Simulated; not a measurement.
# BN: a line through an energy map

Aim: follow the energy of BN (P6_3/mmc, No. 194; 4 atoms in the cell) along one coordinate, normal strain along x, with the other held at normal strain along z = −3.7 %.

Program: an electronic-structure code. Level of theory: DFT PBEsol, scalar-relativistic, plane waves, PAW. These are calculated values, not measurements.

13 further runs of the same task are left out: 13 set aside as unsound or not needed.

### 1 Starting point

Symmetry: P6_3/mmc, No. 194, hexagonal system. Conventional cell: a = 2.504 Å, b = 2.504 Å, c = 7.034 Å, α = 90.00°, β = 90.00°, γ = 120.00°. B (site symmetry -6m2) is surrounded by 3 N at 1.45 Å. Around N (site symmetry -6m2) lie 3 B at 1.45 Å.

As a file:

```cif
data_structure
_symmetry_space_group_name_H-M 'P 1'
_symmetry_Int_Tables_number 1
_cell_length_a 2.5038
_cell_length_b 2.5038
_cell_length_c 7.0341
_cell_angle_alpha 90.000
_cell_angle_beta 90.000
_cell_angle_gamma 120.000
_cell_volume 38.19
loop_
_atom_site_label
_atom_site_type_symbol
_atom_site_fract_x
_atom_site_fract_y
_atom_site_fract_z
_atom_site_occupancy
B1 B 0.33333 0.66667 0.25000 1
B2 B 0.66667 0.33333 0.75000 1
N1 N 0.33333 0.66667 0.75000 1
N2 N 0.66667 0.33333 0.25000 1
```

It is the result of an earlier relaxation at this level (volume 9.55 Å³/atom; gap on the mesh: 4.27 eV).

### 2 Plan of the line

The energy is mapped over two homogeneous strains (x along [1 0 0], y along [1 2 0], z along [0 0 1] of the conventional cell).

The axes are (1) normal strain along x: 7 values from −11.0 %; (2) normal strain along z: 7 values from −11.0 %.

Relaxed at each point: the atoms inside the fixed cell. Energies count from the relaxed crystal. Points are written as (first, second).

### 3 Point (−11.0 %, −3.7 %)

Input file input.yaml:

```yaml
crystal:
  lattice:
    - [2.2283608255, 0.0, 0.0]
    - [-1.1141804128, 2.1683338019, 0.0]
    - [0.0, 0.0, 6.7759457536]
  atoms:
    - { symbol: B, position: [0.3333333333, 0.6666666667, 0.25] }
    - { symbol: B, position: [0.6666666667, 0.3333333333, 0.75] }
    - { symbol: "N", position: [0.3333333333, 0.6666666667, 0.75] }
    - { symbol: "N", position: [0.6666666667, 0.3333333333, 0.25] }
basis:
  ecutwfc: 520.0
kpoints:
  mp_grid: { grid: [12, 12, 4] }
hamiltonian:
  xc: pbesol
  pseudopotentials: { kind: paw, paw: { folder: soft_1 } }
scf:
  occupations: { method: gaussian, width: 0.05 }
output:
  forces: true
  stress: true
  eigenvalues: true
relax:
  adjacent_minimum: "off"
  f_tol: 0.01
  max_steps: 30
```

Command:

```sh
$ dft run input.yaml --threads 1 --pin off --max-ram 2048MiB --backend cpu --events-out ev --progress --plain --runs-dir out
```

Log (excerpt; [...] marks lines left out):

```text
Warning: <dir> the record states the generating functional pbe (its physics header spells it `PBE`), which answers neither for hamiltonian.xc's functional nor for the pbesol family's — results may be inconsistent (PPs are generated against a specific XC)
[...]
Warning: output.stress: scf.convergence.dr2_threshold = 1e-7 eV (the SCF's general default) is looser than the 4e-10 eV advised for a printed stress (1e-10 eV for each atom of the cell: 4). What an SCF threshold leaves in a stress goes as its square root, and in the free energy as the [...]
Warning: RAYON_NUM_THREADS=1 ignored (pool sized by the plan → 1); use --threads N
[...]
Pseudopotentials: kind: paw
Pseudopotential: B, paw, valence charge 3, recommended cutoff 420 eV (normal), <dir>
Pseudopotential: N, paw, valence charge 5, recommended cutoff 420 eV (normal), <dir>
Functional definition: PBEsol
[...]
Crystal: 4 atoms, lattice volume = 32.740 Å³
Basis set: ecut = 520 eV, 901 PW (Γ), exchange–correlation on 36×40×108 points (8 copies of the dense FFT grid, shifted against one another)
Bands: 12, of which v1, the nominal top of the filled ones, is band 8 counted from 1 (7 counted from 0)
Symmetry: 8 space group operations
Space group: Cmcm (ITA 63), of the structure as read, at distance tolerance 3.2e-5 Å
k-points: 129 of 576
[...]
SCF iter   1: F=—  HF=-1070.033596 eV  |F-HF|=—  |Δ(HF+E_count)|=         —  Δρ=1.81e-1  dr2=1.03e1  ethr=3.10e-3  ⟨swp⟩=6.1  Hψ=9718  notcnv=0
[...]
relax step   1: F+E_penalty+E_count = -1065.98849573 eV  Δ(F+E_penalty+E_count) = +0.000e0 eV  max|allowed force component| = 2.856e0 eV/Å  Δτ_max = 0.0000 Å  (6 SCF iters, dr2 threshold 2.50e-6 eV, accepted)
[...]
relax step   4: F+E_penalty+E_count = -1066.12790306 eV  Δ(F+E_penalty+E_count) = -4.180e-4 eV  max|allowed force component| = 1.104e-2 eV/Å  Δτ_max = 0.0295 Å  (5 SCF iters, dr2 threshold 1.24e-6 eV, accepted)
[...]
relax step   5: F+E_penalty+E_count = -1066.12790550 eV  Δ(F+E_penalty+E_count) = -2.441e-6 eV  max|allowed force component| = 2.697e-4 eV/Å  Δτ_max = 0.0023 Å  (4 SCF iters, accepted)
SCF converged after 4 iterations
Free energy (F): -1066.127905 eV
[...]
E sigma→0 (E₀):  -1066.127905 eV
Fermi energy:    7.576111 eV
[...]
--- Forces (eV/Å), atoms counted from 1 ---
  atom   1  B     -0.00000000     0.00026971    -0.00000000
  atom   2  B      0.00000000    -0.00026971     0.00000000
  atom   3  N     -0.00000000     0.00002562    -0.00000000
  atom   4  N      0.00000000    -0.00002562     0.00000000
[...]
--- Stress (GPa, compression-positive) ---
      125.530938       0.000000      -0.000000
        0.000000      32.667063      -0.000000
       -0.000000      -0.000000       0.611156
  P = ⅓ Tr σ = 52.9364 GPa (529.364 kbar)
--- Band table (eV; the first three rows and the last of 129) ---
  k-point 0: bands = ["-13.2867", "-13.0429", "-1.5879", "0.2631", "3.3396", "3.3715", "5.7586", "5.7749", "10.2654", "15.7269", "16.8009", "17.4651"]
[...]
--- Relaxed structure (5 steps of the walk, 5 accepted, 0 SCFs on fresh bases) ---
  F+E_penalty+E_count = -1066.12790550 eV   max|allowed force component| = 2.697e-4 eV/Å
  atoms:
    - { symbol: B, position: [0.32099298672607396, 0.641985973452148, 0.25] }
    - { symbol: B, position: [0.679007013273926, 0.3580140265478519, 0.7500000000000001] }
    - { symbol: N, position: [0.35668288333963877, 0.7133657666792776, 0.7500000000000001] }
    - { symbol: N, position: [0.6433171166603611, 0.28663423332072213, 0.25] }
```

Wall time 6.2 s (1 thread of AMD EPYC 9R45 (Zen 5), shared host); peak memory 0.39 GiB.

The steps of the relaxation:

```csv
step,E - E(step 1) (eV/cell),largest force component (eV/Å)
1,0.0000,2.8562
2,-0.0864,1.7868
3,-0.1390,0.1406
4,-0.1394,0.0110
5,-0.1394,0.0003
```

Step 1 is the start.

Energy on the map's scale: 362 meV/atom.

### 4 The run at (−7.3 %, −3.7 %)

input.yaml, as its differences from that of step 3:

```diff
@@ -2,4 +2,4 @@
   lattice:
-    - [2.2283608255, 0.0, 0.0]
-    - [-1.1141804128, 2.1683338019, 0.0]
+    - [2.3202494124, 0.0, 0.0]
+    - [-1.1601247062, 2.1683338019, 0.0]
     - [0.0, 0.0, 6.7759457536]
```

Command:

```sh
$ dft run input.yaml --threads 1 --pin off --max-ram 2048MiB --backend cpu --events-out ev --progress --plain --runs-dir out
```

Log (excerpt; [...] marks lines left out):

```text
[...]
relax step   6: F+E_penalty+E_count = -1066.97165581 eV  Δ(F+E_penalty+E_count) = -3.610e-9 eV  max|allowed force component| = 2.549e-3 eV/Å  Δτ_max = 0.0000 Å  (2 SCF iters, accepted)
SCF converged after 2 iterations
Free energy (F): -1066.971656 eV
[...]
E sigma→0 (E₀):  -1066.971656 eV
Fermi energy:    7.204287 eV
[...]
--- Forces (eV/Å), atoms counted from 1 ---
  atom   1  B      0.00000000     0.00254927     0.00000000
  atom   2  B      0.00000000    -0.00254927     0.00000000
  atom   3  N      0.00000000     0.00245924     0.00000000
  atom   4  N      0.00000000    -0.00245924     0.00000000
[...]
--- Stress (GPa, compression-positive) ---
       76.168508       0.000000       0.000000
        0.000000      19.183336       0.000000
        0.000000       0.000000       0.612939
  P = ⅓ Tr σ = 31.9883 GPa (319.883 kbar)
--- Band table (eV; the first three rows and the last of 129) ---
  k-point 0: bands = ["-13.2943", "-13.0448", "-1.6516", "0.2413", "3.3352", "3.3662", "4.6869", "4.7073", "9.9766", "15.2914", "16.5124", "17.0273"]
[...]
--- Relaxed structure (6 steps of the walk, 6 accepted, 0 SCFs on fresh bases) ---
  F+E_penalty+E_count = -1066.97165581 eV   max|allowed force component| = 2.549e-3 eV/Å
  atoms:
    - { symbol: B, position: [0.3237580051836759, 0.647516010367352, 0.24999999999999997] }
    - { symbol: B, position: [0.676241994816324, 0.352483989632648, 0.75] }
    - { symbol: N, position: [0.34966722409518997, 0.69933444819038, 0.75] }
    - { symbol: N, position: [0.6503327759048099, 0.30066555180961974, 0.24999999999999997] }
```

It took 6.4 s on 1 thread of AMD EPYC 9R45 (Zen 5), shared host; peak memory 0.39 GiB.

Energy on the map's scale: 151 meV/atom.

### 5 Point (−3.7 %, −3.7 %)

input.yaml, as its differences from that of step 4:

```diff
@@ -2,4 +2,4 @@
   lattice:
-    - [2.3202494124, 0.0, 0.0]
-    - [-1.1601247062, 2.1683338019, 0.0]
+    - [2.4118876216, 0.0, 0.0]
+    - [-1.2059438108, 2.1683338019, 0.0]
     - [0.0, 0.0, 6.7759457536]
```

Command:

```sh
$ dft run input.yaml --threads 1 --pin off --max-ram 2048MiB --backend cpu --events-out ev --progress --plain --runs-dir out
```

Log (excerpt; [...] marks lines left out):

```text
[...]
relax step   4: F+E_penalty+E_count = -1067.43266975 eV  Δ(F+E_penalty+E_count) = -1.759e-7 eV  max|allowed force component| = 6.135e-3 eV/Å  Δτ_max = 0.0000 Å  (2 SCF iters, accepted)
SCF converged after 2 iterations
Free energy (F): -1067.432670 eV
[...]
E sigma→0 (E₀):  -1067.432670 eV
Fermi energy:    6.873178 eV
[...]
--- Forces (eV/Å), atoms counted from 1 ---
  atom   1  B      0.00000000    -0.00553167     0.00000000
  atom   2  B      0.00000000     0.00553167     0.00000000
  atom   3  N      0.00000000    -0.00613499     0.00000000
  atom   4  N      0.00000000     0.00613499     0.00000000
[...]
--- Stress (GPa, compression-positive) ---
       34.737286       0.000000       0.000000
        0.000000       8.497319       0.000000
        0.000000       0.000000       0.581477
  P = ⅓ Tr σ = 14.6054 GPa (146.054 kbar)
--- Band table (eV; the first three rows and the last of 129) ---
  k-point 0: bands = ["-13.2968", "-13.0419", "-1.7078", "0.2255", "3.2673", "3.2977", "3.8250", "3.8500", "9.6861", "14.8447", "16.2688", "16.5876"]
[...]
--- Relaxed structure (4 steps of the walk, 4 accepted, 0 SCFs on fresh bases) ---
  F+E_penalty+E_count = -1067.43266975 eV   max|allowed force component| = 6.135e-3 eV/Å
  atoms:
    - { symbol: B, position: [0.3270864672553637, 0.6541729345107276, 0.24999999999999997] }
    - { symbol: B, position: [0.6729135327446362, 0.3458270654892724, 0.75] }
    - { symbol: N, position: [0.3426487900145505, 0.6852975800291011, 0.75] }
    - { symbol: N, position: [0.6573512099854494, 0.3147024199708988, 0.24999999999999997] }
```

Wall time 5.2 s (1 thread of AMD EPYC 9R45 (Zen 5), shared host); peak memory 0.4 GiB.

On the map this point reads 36 meV/atom.

### 6 The run at (0.0 %, −3.7 %)

input.yaml, as its differences from that of step 5:

```diff
@@ -2,4 +2,4 @@
   lattice:
-    - [2.4118876216, 0.0, 0.0]
-    - [-1.2059438108, 2.1683338019, 0.0]
+    - [2.5037762085, 0.0, 0.0]
+    - [-1.2518881043, 2.1683338019, 0.0]
     - [0.0, 0.0, 6.7759457536]
```

Command:

```sh
$ dft run input.yaml --threads 1 --pin off --max-ram 2048MiB --backend cpu --events-out ev --progress --plain --runs-dir out
```

Log (excerpt; [...] marks lines left out):

```text
Warning: <dir> the record states the generating functional pbe (its physics header spells it `PBE`), which answers neither for hamiltonian.xc's functional nor for the pbesol family's — results may be inconsistent (PPs are generated against a specific XC)
[...]
Warning: output.stress: scf.convergence.dr2_threshold = 1e-7 eV (the SCF's general default) is looser than the 4e-10 eV advised for a printed stress (1e-10 eV for each atom of the cell: 4). What an SCF threshold leaves in a stress goes as its square root, and in the free energy as the [...]
Warning: RAYON_NUM_THREADS=1 ignored (pool sized by the plan → 1); use --threads N
[...]
Pseudopotentials: kind: paw
Pseudopotential: B, paw, valence charge 3, recommended cutoff 420 eV (normal), <dir>
Pseudopotential: N, paw, valence charge 5, recommended cutoff 420 eV (normal), <dir>
Functional definition: PBEsol
[...]
Crystal: 4 atoms, lattice volume = 36.787 Å³
Basis set: ecut = 520 eV, 997 PW (Γ), exchange–correlation on 40×40×108 points (8 copies of the dense FFT grid, shifted against one another)
Bands: 12, of which v1, the nominal top of the filled ones, is band 8 counted from 1 (7 counted from 0)
[...]
SCF converged after 8 iterations
Free energy (F): -1067.574870 eV
[...]
E sigma→0 (E₀):  -1067.574870 eV
Fermi energy:    6.547215 eV
[...]
--- Forces (eV/Å), atoms counted from 1 ---
  atom   1  B     -0.00000000    -0.00000000     0.00000000
  atom   2  B      0.00000000     0.00000000     0.00000000
  atom   3  N      0.00000000    -0.00000000     0.00000000
  atom   4  N     -0.00000000     0.00000000     0.00000000
[...]
--- Stress (GPa, compression-positive) ---
        0.055957      -0.000000       0.000000
        0.000000       0.055957       0.000000
        0.000000       0.000000       0.515508
  P = ⅓ Tr σ = 0.2091 GPa (2.091 kbar)
--- Band table (eV; the first three rows and the last of 57) ---
  k-point 0: bands = ["-13.2941", "-13.0342", "-1.7584", "0.2140", "3.1379", "3.1379", "3.1685", "3.1685", "9.3843", "14.3811", "15.9767", "15.9767"]
[...]
--- Relaxed structure (1 steps of the walk, 1 accepted, 0 SCFs on fresh bases) ---
  F+E_penalty+E_count = -1067.57486998 eV   max|allowed force component| = 1.966e-16 eV/Å
  atoms:
    - { symbol: B, position: [0.33333333333333337, 0.6666666666666667, 0.25] }
    - { symbol: B, position: [0.6666666666666667, 0.33333333333333337, 0.7500000000000001] }
    - { symbol: N, position: [0.33333333333333337, 0.6666666666666667, 0.7500000000000001] }
    - { symbol: N, position: [0.6666666666666667, 0.33333333333333337, 0.25] }
```

Run time: 0.95 s. Hardware: 1 thread of AMD EPYC 9R45 (Zen 5), shared host; peak memory 0.36 GiB.

On the map this point reads 0.5 meV/atom.

[end of part 1 of 2]
